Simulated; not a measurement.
# WSe2: rattled cells

This session takes WSe2 and sets out to see what random moves of the atoms cost.

Method: DFT PBEsol, scalar-relativistic, plane waves, PAW.

## 1. Starting point

It takes space group P-6m2 (No. 187, hexagonal). The conventional cell has a = 3.318 Å, b = 3.318 Å, c = 16.658 Å, α = 90.00°, β = 90.00°, γ = 120.00°. Around W (site symmetry -6m2) lie 6 Se at 2.54 Å. Se (site symmetry 3m) is surrounded by 3 W at 2.54 Å.

As a file:

```
W Se
1.0
     3.31794    0.00000    0.00000
    -1.65897    2.87342    0.00000
     0.00000    0.00000   16.65814
W Se
1 2
Cartesian
  0.0000 0.0000 0.0000
  0.0000 1.9156 1.6623
  0.0000 1.9156 14.9959
```

It goes back to an entry of the Materials Project, which need not be the stable form.

The cell is taken as given, not relaxed at this level.

## 2. Zero of the scan

input.yaml

```yaml
crystal:
  lattice:
    - [3.3179375931, 0.0, 0.0]
    - [-1.6589687966, 2.8734182438, 0.0]
    - [0.0, 0.0, 16.65814242]
  atoms:
    - { symbol: W, position: [0.0, 0.0, 0.0] }
    - { symbol: Se, position: [0.3333333333, 0.6666666667, 0.09978652] }
    - { symbol: Se, position: [0.3333333333, 0.6666666667, 0.90021348] }
basis:
  ecutwfc: 420
kpoints:
  mp_grid: { grid: [12, 12, 2] }
hamiltonian:
  xc: pbesol
scf:
  occupations: { method: gaussian, width: 0.05 }
output:
  forces: true
  stress: true
  eigenvalues: true
```

Launch:

```console
> dft run input.yaml --threads 2 --pin off --max-ram 5120MiB --backend cpu --events-out ev --progress --plain --runs-dir out
```

What it wrote, shortened:

```text
Warning: RAYON_NUM_THREADS=2 ignored (pool sized by the plan → 2); use --threads N
[...]
Pseudopotentials: kind: paw
Pseudopotential: W, paw, valence charge 14, recommended cutoff 420 eV (normal), W.paw
Pseudopotential: Se, paw, valence charge 16, recommended cutoff 420 eV (normal), Se.paw
Functional definition: PBEsol
[...]
Crystal: 3 atoms, lattice volume = 158.816 Å³
Basis set: ecut = 420 eV, 3163 PW (Γ), exchange–correlation on 48×48×240 points (8 copies of the dense FFT grid, shifted against one another)
Bands: 28, of which v1, the nominal top of the filled ones, is band 23 counted from 1 (22 counted from 0)
Symmetry: 12 space group operations
Space group: P-6m2 (ITA 187), of the structure as read, at distance tolerance 5.4e-5 Å
k-points: 38 of 288 (time reversal used)
[...]
SCF iter   1: F=—  HF=-21106.704599 eV  |F-HF|=—  |Δ(HF+E_count)|=         —  Δρ=3.48e-3  dr2=2.62e-2  ethr=1.77e-3  ⟨swp⟩=8.3  Hψ=5005  notcnv=0
[...]
SCF iter   7: F=-21106.706070 eV  HF=-21106.706070 eV  |F-HF|=3.05e-8  |Δ(HF+E_count)|=   5.19e-7  Δρ=3.00e-6  dr2=2.39e-8  ethr=2.17e-10  ⟨swp⟩=8.1  Hψ=4934  notcnv=0
[...]
SCF converged after 7 iterations
Free energy (F): -21106.706070 eV
[...]
E sigma→0 (E₀):  -21106.706070 eV
Fermi energy:    2.346866 eV
[...]
--- Forces (eV/Å), atoms counted from 1 ---
  atom   1  W      0.00000000    -0.00000000     0.00000000
  atom   2  Se    -0.00000000     0.00000000    -0.13048406
  atom   3  Se    -0.00000000     0.00000000     0.13048406
[...]
--- Stress (GPa, compression-positive) ---
       -1.418815       0.000000      -0.000000
        0.000000      -1.418815       0.000000
       -0.000000       0.000000      -0.437685
  P = ⅓ Tr σ = -1.0918 GPa (-10.918 kbar)
--- Band table (eV; the first three rows and the last of 38) ---
  k-point 0: bands = ["-72.3473", "-45.9350", "-45.9350", "-45.9345", "-45.9345", "-45.9013", "-45.9013", "-45.9001", "-45.9001", "-45.8874", "-45.8851", "-36.6130", "-36.5027", "-36.5027", "-13.1520", "-11.8637", "-4.5601", "-0.8131", "-0.8131", "-0.4969", "0.3186", "0.3186", "1.3237", [...]
[...]
```

It took 6.1 s on 2 threads of Arm Neoverse V1, shared host; peak memory 0.44 GiB.

The reference gives a free energy of -21106.7061 eV, pressure -1.09 GPa, largest force 0.130 eV/Å and gap on the mesh 1.52 eV.

## 3. Setting up rattled cells

All atoms are moved at random with no net shift, in some cells together with a random strain.

## 4. Point rms move = 0.116 Å

input.yaml

```yaml
crystal:
  lattice:
    - [3.1683912536, -0.0736141138, 0.1843277587]
    - [-1.6479473194, 2.7801034895, -0.09098712]
    - [0.9254417754, 0.0068220577, 15.9104968356]
  atoms:
    - { symbol: W, position: [-0.0043251593, 0.0132692761, -0.0010626711] }
    - { symbol: Se, position: [0.3814904526, 0.686245904, 0.101536039] }
    - { symbol: Se, position: [0.2895013733, 0.6338181532, 0.8995266321] }
basis:
  ecutwfc: 420
kpoints:
  mp_grid: { grid: [12, 12, 2] }
hamiltonian:
  xc: pbesol
scf:
  occupations: { method: gaussian, width: 0.05 }
output:
  forces: true
  stress: true
  eigenvalues: true
```

Launch:

```console
> dft run input.yaml --threads 2 --pin off --max-ram 5120MiB --backend cpu --events-out ev --progress --plain --runs-dir out
```

What it wrote, shortened:

```text
Warning: RAYON_NUM_THREADS=2 ignored (pool sized by the plan → 2); use --threads N
[...]
[... 4 set-up lines as earlier in the session ...]
[...]
Crystal: 3 atoms, lattice volume = 137.749 Å³
Basis set: ecut = 420 eV, 2703 PW (Γ), exchange–correlation on 48×48×216 points (8 copies of the dense FFT grid, shifted against one another)
Bands: 28, of which v1, the nominal top of the filled ones, is band 23 counted from 1 (22 counted from 0)
Symmetry: 1 space group operations
Space group: P1 (ITA 1), of the structure as read, at distance tolerance 5.2e-5 Å
k-points: 148 of 288 (time reversal used)
[...]
SCF iter   1: F=—  HF=-21105.217587 eV  |F-HF|=—  |Δ(HF+E_count)|=         —  Δρ=4.28e-3  dr2=6.15e-2  ethr=1.77e-3  ⟨swp⟩=8.7  Hψ=21229  notcnv=0
[...]
SCF iter   8: F=-21105.210782 eV  HF=-21105.210782 eV  |F-HF|=8.45e-9  |Δ(HF+E_count)|=   5.80e-9  Δρ=3.45e-6  dr2=1.74e-8  ethr=2.17e-10  ⟨swp⟩=8.4  Hψ=19693  notcnv=0
[...]
SCF converged after 8 iterations
Free energy (F): -21105.210782 eV
[...]
E sigma→0 (E₀):  -21105.210782 eV
Fermi energy:    3.455207 eV
[...]
--- Forces (eV/Å), atoms counted from 1 ---
  atom   1  W      2.51745143     0.11646060    -0.62628307
  atom   2  Se    -4.57382673    -1.48091070     3.97967975
  atom   3  Se     2.05636491     1.36444604    -3.35339289
[...]
--- Stress (GPa, compression-positive) ---
        8.706809       2.686431     -11.913281
        2.686431       9.657145      -5.130260
      -11.913280      -5.130259      12.975970
  P = ⅓ Tr σ = 10.4466 GPa (104.466 kbar)
--- Band table (eV; the first three rows and the last of 148) ---
[... band rows left out ...]
[...]
```

Run time: 28 s. Hardware: 2 threads of Arm Neoverse V1, shared host; peak memory 0.67 GiB.

## 5. At rms move = 0.494 Å

input.yaml

```yaml
crystal:
  lattice:
    - [3.3964819134, 0.0533018957, 0.0071200264]
    - [-1.652080161, 2.9895333832, 0.0178962201]
    - [0.0357470296, 0.1243887799, 17.3797999597]
  atoms:
    - { symbol: W, position: [-0.1698304009, -0.0880930304, -0.0119251176] }
    - { symbol: Se, position: [0.2896204515, 0.6036503177, 0.1078949301] }
    - { symbol: Se, position: [0.546876616, 0.817776046, 0.9040301875] }
basis:
  ecutwfc: 420
kpoints:
  mp_grid: { grid: [12, 12, 2] }
hamiltonian:
  xc: pbesol
scf:
  occupations: { method: gaussian, width: 0.05 }
output:
  forces: true
  stress: true
  eigenvalues: true
  write_density: true
  write_potential: true
  elf: true
  volumetric_format: npy
```

Launch:

```console
> dft run input.yaml --threads 2 --pin off --max-ram 5120MiB --backend cpu --events-out ev --progress --plain --runs-dir out
```

What it wrote, shortened:

```text
[...]
WARN: The output density's exchange-correlation potential varies sharply where the density is thin. Do not read a vacuum level from v_tot or v_xc, or from such a field of the output density. On a cell that repeats whose density bears no net charge and no dipole along the vacuum's axis use [...]
SCF converged after 7 iterations
Free energy (F): -21094.422721 eV
[...]
E sigma→0 (E₀):  -21094.422051 eV
Entropy (-TS):   -0.001340 eV (-0.447 meV/atom)
Fermi energy:    1.371729 eV
[...]
--- Forces (eV/Å), atoms counted from 1 ---
  atom   1  W     21.90688466     8.18216062    42.35344154
  atom   2  Se    -0.14165218     0.16633914    -2.47655052
  atom   3  Se   -21.76517697    -8.34849127   -39.87691557
[...]
--- Stress (GPa, compression-positive) ---
       13.269127       6.062119      28.419253
        6.062120      -1.425240      11.289810
       28.419263      11.289814      47.918012
  P = ⅓ Tr σ = 19.9206 GPa (199.206 kbar)
--- Band table (eV; the first three rows and the last of 148) ---
[...]
```

Run time: 46 s. Hardware: 2 threads of Arm Neoverse V1, shared host; peak memory 0.78 GiB.

Density in a lattice plane of the grid's cell (edges 3.40 and 17.38 Å, at 0.604 of the third edge), which holds Se.

Ten even steps from '0' (0.00 e/Å³) to '9' (27.81 e/Å³):
```
000000
000000
000000
000000
000000
000000
000000
000000
000000
000000
000000
000000
000000
000000
000000
000000
000000
039000
000000
000000
```
Columns run along the first of these edges and rows up along the second, over one cell in 6 and 20 even steps from the bottom left corner. Atoms in the plane (fractional): Se at (0.29, 0.11).

ELF in the same plane.

Values, 12 rows by 6 columns:
```
0.17 0.48 0.71 0.74 0.74 0.44
0.03 0.61 0.87 0.82 0.48 0.05
0.00 0.02 0.09 0.07 0.01 0.00
0.00 0.00 0.00 0.00 0.00 0.00
0.00 0.00 0.00 0.00 0.00 0.00
0.00 0.00 0.00 0.00 0.00 0.00
0.00 0.00 0.00 0.00 0.00 0.00
0.00 0.00 0.00 0.00 0.00 0.00
0.01 0.05 0.07 0.04 0.01 0.00
0.62 0.80 0.82 0.77 0.30 0.08
0.73 0.64 0.44 0.75 0.49 0.23
0.21 0.18 0.18 0.19 0.38 0.27
```
Columns run along the first of these edges and rows up along the second, over one cell in 6 and 12 even steps from the bottom left corner. Atoms in the plane (fractional): Se at (0.29, 0.11).

Both are smooth fields of the valence electrons: close to the nuclei they are not physical.

The highest ELF values outside the cores: 0.92 beside Se, off the lines to its neighbours, 1.0 Å from Se.

## 6. rms move = 0.187 Å

input.yaml

```yaml
crystal:
  lattice:
    - [3.319033503, 0.0202798959, -0.0015383363]
    - [-1.6419538465, 2.8709262939, 0.0225765445]
    - [-0.0077234197, 0.1264244707, 16.5757546452]
  atoms:
    - { symbol: W, position: [0.0435092262, -0.0013723683, 0.0018692314] }
    - { symbol: Se, position: [0.2469087229, 0.6418265027, 0.09723199] }
    - { symbol: Se, position: [0.3762487176, 0.692879199, 0.9008987787] }
basis:
  ecutwfc: 420
kpoints:
  mp_grid: { grid: [12, 12, 2] }
hamiltonian:
  xc: pbesol
scf:
  occupations: { method: gaussian, width: 0.05 }
output:
  forces: true
  stress: true
  eigenvalues: true
  write_density: true
  write_potential: true
  elf: true
  volumetric_format: npy
```

Launch:

```console
> dft run input.yaml --threads 2 --pin off --max-ram 5120MiB --backend cpu --events-out ev --progress --plain --runs-dir out
```

What it wrote, shortened:

```text
[...]
WARN: The output density's exchange-correlation potential varies sharply where the density is thin. Do not read a vacuum level from v_tot or v_xc, or from such a field of the output density. On a cell that repeats whose density bears no net charge and no dipole along the vacuum's axis use [...]
SCF converged after 8 iterations
Free energy (F): -21105.842753 eV
[...]
E sigma→0 (E₀):  -21105.842753 eV
Fermi energy:    2.341603 eV
[...]
--- Forces (eV/Å), atoms counted from 1 ---
  atom   1  W     -4.36313234     0.96346937    -3.18423059
  atom   2  Se     3.81985678    -0.74666795     3.11015623
  atom   3  Se     0.54326331    -0.21679926     0.07411511
[...]
--- Stress (GPa, compression-positive) ---
        0.463892      -2.750744       5.163478
       -2.750744       0.626391      -0.820152
        5.163480      -0.820152       4.835444
  P = ⅓ Tr σ = 1.9752 GPa (19.752 kbar)
--- Band table (eV; the first three rows and the last of 148) ---
[...]
```

Wall time 41 s (2 threads of Arm Neoverse V1, shared host); peak memory 0.73 GiB.

Density in a lattice plane of the grid's cell (edges 3.32 and 16.58 Å, at 0.642 of the third edge), which holds Se.

Values in e/Å³, 12 rows by 6 columns:
```
 0.33  1.96 18.72  4.19  0.46  0.17
 0.06  0.21  0.35  0.25  0.08  0.03
 0.00  0.00  0.01  0.00  0.00  0.00
 0.00  0.00  0.00  0.00  0.00  0.00
 0.00  0.00  0.00  0.00  0.00  0.00
 0.00  0.00  0.00  0.00  0.00  0.00
 0.00  0.00  0.00  0.00  0.00  0.00
 0.00  0.00  0.00  0.00  0.00  0.00
 0.00  0.00  0.00  0.00  0.00  0.00
 0.13  0.30  0.31  0.13  0.04  0.04
 0.88 15.37 14.14  0.84  0.23  0.24
 0.42  0.28  0.22  0.21  0.31  0.55
```
Columns run along the first of these edges and rows up along the second, over one cell in 6 and 12 even steps from the bottom left corner. Atoms in the plane (fractional): Se at (0.25, 0.10).

ELF in the same plane.

Ten even steps from ' ' (0.00) to '@' (0.89):
```
--######++..
**##::**##..
++@@@@@@**  
..**%%##::  
  ..::..    
            
            
            
            
            
            
            
            
            
  ..::      
==%%%%++    
%%@@@@@@::..
%%----%%==--
**####**--::
::::::::::--
```
Columns run along the first of these edges and rows up along the second, over one cell in 6 and 20 even steps from the bottom left corner. Atoms in the plane (fractional): Se at (0.25, 0.10).

Both are smooth fields of the valence electrons: close to the nuclei they are not physical.

The highest ELF values outside the cores: 0.90 beside Se, off the lines to its neighbours, 1.0 Å from Se; 0.80 on the Se–W line, 0.8 Å from Se.

## 7. Point rms move = 0.034 Å

input.yaml

```yaml
crystal:
  lattice:
    - [3.3179375931, 0.0, 0.0]
    - [-1.6589687966, 2.8734182438, 0.0]
    - [0.0, 0.0, 16.65814242]
  atoms:
    - { symbol: W, position: [0.0085408693, -0.0035472941, -0.0006941315] }
    - { symbol: Se, position: [0.3259689088, 0.6742683346, 0.0998232308] }
    - { symbol: Se, position: [0.3321568886, 0.6626122929, 0.9008709008] }
basis:
  ecutwfc: 420
kpoints:
  mp_grid: { grid: [12, 12, 2] }
hamiltonian:
  xc: pbesol
scf:
  occupations: { method: gaussian, width: 0.05 }
output:
  forces: true
  stress: true
  eigenvalues: true
```

Launch:

```console
> dft run input.yaml --threads 2 --pin off --max-ram 5120MiB --backend cpu --events-out ev --progress --plain --runs-dir out
```

What it wrote, shortened:

```text
Warning: RAYON_NUM_THREADS=2 ignored (pool sized by the plan → 2); use --threads N
[...]
[... 4 set-up lines as earlier in the session ...]
[...]
Crystal: 3 atoms, lattice volume = 158.816 Å³
Basis set: ecut = 420 eV, 3163 PW (Γ), exchange–correlation on 48×48×240 points (8 copies of the dense FFT grid, shifted against one another)
Bands: 28, of which v1, the nominal top of the filled ones, is band 23 counted from 1 (22 counted from 0)
[... 1 set-up line as earlier in the session ...]
Space group: P1 (ITA 1), of the structure as read, at distance tolerance 5.4e-5 Å
k-points: 148 of 288 (time reversal used)
[...]
SCF iter   1: F=—  HF=-21106.669111 eV  |F-HF|=—  |Δ(HF+E_count)|=         —  Δρ=3.51e-3  dr2=2.77e-2  ethr=1.77e-3  ⟨swp⟩=8.6  Hψ=20066  notcnv=0
[...]
SCF iter   8: F=-21106.670621 eV  HF=-21106.670621 eV  |F-HF|=2.91e-8  |Δ(HF+E_count)|=   3.63e-7  Δρ=3.41e-6  dr2=2.11e-8  ethr=2.17e-10  ⟨swp⟩=7.9  Hψ=19184  notcnv=0
[...]
SCF converged after 8 iterations
Free energy (F): -21106.670621 eV
[...]
E sigma→0 (E₀):  -21106.670621 eV
Fermi energy:    2.336017 eV
[...]
--- Forces (eV/Å), atoms counted from 1 ---
  atom   1  W     -0.94837032     0.28317548     0.44548486
  atom   2  Se     0.64129968    -0.28866659    -0.21883672
  atom   3  Se     0.30706708     0.00549205    -0.22663681
[...]
--- Stress (GPa, compression-positive) ---
       -1.157271      -0.352115       0.575346
       -0.352115      -1.344498      -0.496713
        0.575346      -0.496713       0.005218
  P = ⅓ Tr σ = -0.8322 GPa (-8.322 kbar)
--- Band table (eV; the first three rows and the last of 148) ---
[... band rows left out ...]
[...]
```

Wall time 26 s (2 threads of Arm Neoverse V1, shared host); peak memory 0.73 GiB.

## 8. At rms move = 0.048 Å

input.yaml

```yaml
crystal:
  lattice:
    - [3.3593890059, -0.0115738336, 0.0196445435]
    - [-1.6897177369, 2.8764170062, -0.008317574]
    - [0.0986280163, 0.0087232233, 16.7983659788]
  atoms:
    - { symbol: W, position: [-0.0011954097, 0.0177648259, -0.0002375465] }
    - { symbol: Se, position: [0.3271996984, 0.6503031044, 0.0995422857] }
    - { symbol: Se, position: [0.3406623779, 0.665265403, 0.9006952608] }
basis:
  ecutwfc: 420
kpoints:
  mp_grid: { grid: [12, 12, 2] }
hamiltonian:
  xc: pbesol
scf:
  occupations: { method: gaussian, width: 0.05 }
output:
  forces: true
  stress: true
  eigenvalues: true
```

Launch:

```console
> dft run input.yaml --threads 2 --pin off --max-ram 5120MiB --backend cpu --events-out ev --progress --plain --runs-dir out
```

What it wrote, shortened:

```text
Warning: RAYON_NUM_THREADS=2 ignored (pool sized by the plan → 2); use --threads N
[...]
[... 4 set-up lines as earlier in the session ...]
[...]
Crystal: 3 atoms, lattice volume = 161.989 Å³
Basis set: ecut = 420 eV, 3207 PW (Γ), exchange–correlation on 48×48×240 points (8 copies of the dense FFT grid, shifted against one another)
Bands: 28, of which v1, the nominal top of the filled ones, is band 23 counted from 1 (22 counted from 0)
[... 1 set-up line as earlier in the session ...]
Space group: P1 (ITA 1), of the structure as read, at distance tolerance 5.5e-5 Å
k-points: 148 of 288 (time reversal used)
[...]
SCF iter   1: F=—  HF=-21106.590667 eV  |F-HF|=—  |Δ(HF+E_count)|=         —  Δρ=3.47e-3  dr2=2.74e-2  ethr=1.77e-3  ⟨swp⟩=8.6  Hψ=19978  notcnv=0
[...]
SCF iter   8: F=-21106.592149 eV  HF=-21106.592149 eV  |F-HF|=2.39e-8  |Δ(HF+E_count)|=   3.08e-7  Δρ=2.87e-6  dr2=1.94e-8  ethr=2.17e-10  ⟨swp⟩=7.5  Hψ=18906  notcnv=0
[...]
SCF converged after 8 iterations
Free energy (F): -21106.592149 eV
[...]
E sigma→0 (E₀):  -21106.592149 eV
Fermi energy:    2.210187 eV
[...]
--- Forces (eV/Å), atoms counted from 1 ---
  atom   1  W      0.86640758    -1.43949448     0.07878492
  atom   2  Se    -0.47858801     0.88172995    -0.30191360
  atom   3  Se    -0.38781761     0.55776099     0.22313147
[...]
--- Stress (GPa, compression-positive) ---
       -2.865056       0.500084      -0.171553
        0.500084      -1.116593       0.545981
       -0.171553       0.545981      -0.868482
  P = ⅓ Tr σ = -1.6167 GPa (-16.167 kbar)
--- Band table (eV; the first three rows and the last of 148) ---
[... band rows left out ...]
[...]
```

Run time: 27 s. Hardware: 2 threads of Arm Neoverse V1, shared host; peak memory 0.74 GiB.

## 9. At rms move = 0.035 Å

input.yaml

```yaml
crystal:
  lattice:
    - [3.3179375931, 0.0, 0.0]
    - [-1.6589687966, 2.8734182438, 0.0]
    - [0.0, 0.0, 16.65814242]
  atoms:
    - { symbol: W, position: [-0.0073825913, -0.0147999124, 0.0001453621] }
    - { symbol: Se, position: [0.3442814146, 0.6751334149, 0.0994642133] }
    - { symbol: Se, position: [0.3297678434, 0.6729998309, 0.9003904246] }
basis:
  ecutwfc: 420
kpoints:
  mp_grid: { grid: [12, 12, 2] }
hamiltonian:
  xc: pbesol
scf:
  occupations: { method: gaussian, width: 0.05 }
output:
  forces: true
  stress: true
  eigenvalues: true
```

Launch:

```console
> dft run input.yaml --threads 2 --pin off --max-ram 5120MiB --backend cpu --events-out ev --progress --plain --runs-dir out
```

What it wrote, shortened:

```text
[...]
SCF converged after 8 iterations
Free energy (F): -21106.664910 eV
[...]
E sigma→0 (E₀):  -21106.664910 eV
Fermi energy:    2.341498 eV
[...]
--- Forces (eV/Å), atoms counted from 1 ---
  atom   1  W      0.00398414     1.15814741    -0.11217043
  atom   2  Se    -0.21115140    -0.60684380     0.04798667
  atom   3  Se     0.20716753    -0.55130183     0.06417637
[...]
--- Stress (GPa, compression-positive) ---
       -0.808405       0.003331      -0.699735
        0.003331      -1.731725      -0.088665
       -0.699735      -0.088665      -0.027536
  P = ⅓ Tr σ = -0.8559 GPa (-8.559 kbar)
--- Band table (eV; the first three rows and the last of 148) ---
  k-point 0: bands = ["-72.3446", "-45.9415", "-45.9401", "-45.9397", "-45.9385", "-45.9073", "-45.9056", "-45.9038", "-45.9027", "-45.8911", "-45.8887", "-36.6149", "-36.5110", "-36.4955", "-13.1712", "-11.8679", "-4.5704", "-0.8946", "-0.7818", "-0.4872", "0.0436", "0.5740", "1.3304", [...]
[...]
```

Wall time 27 s (2 threads of Arm Neoverse V1, shared host); peak memory 0.73 GiB.

[end of part 1 of 2]
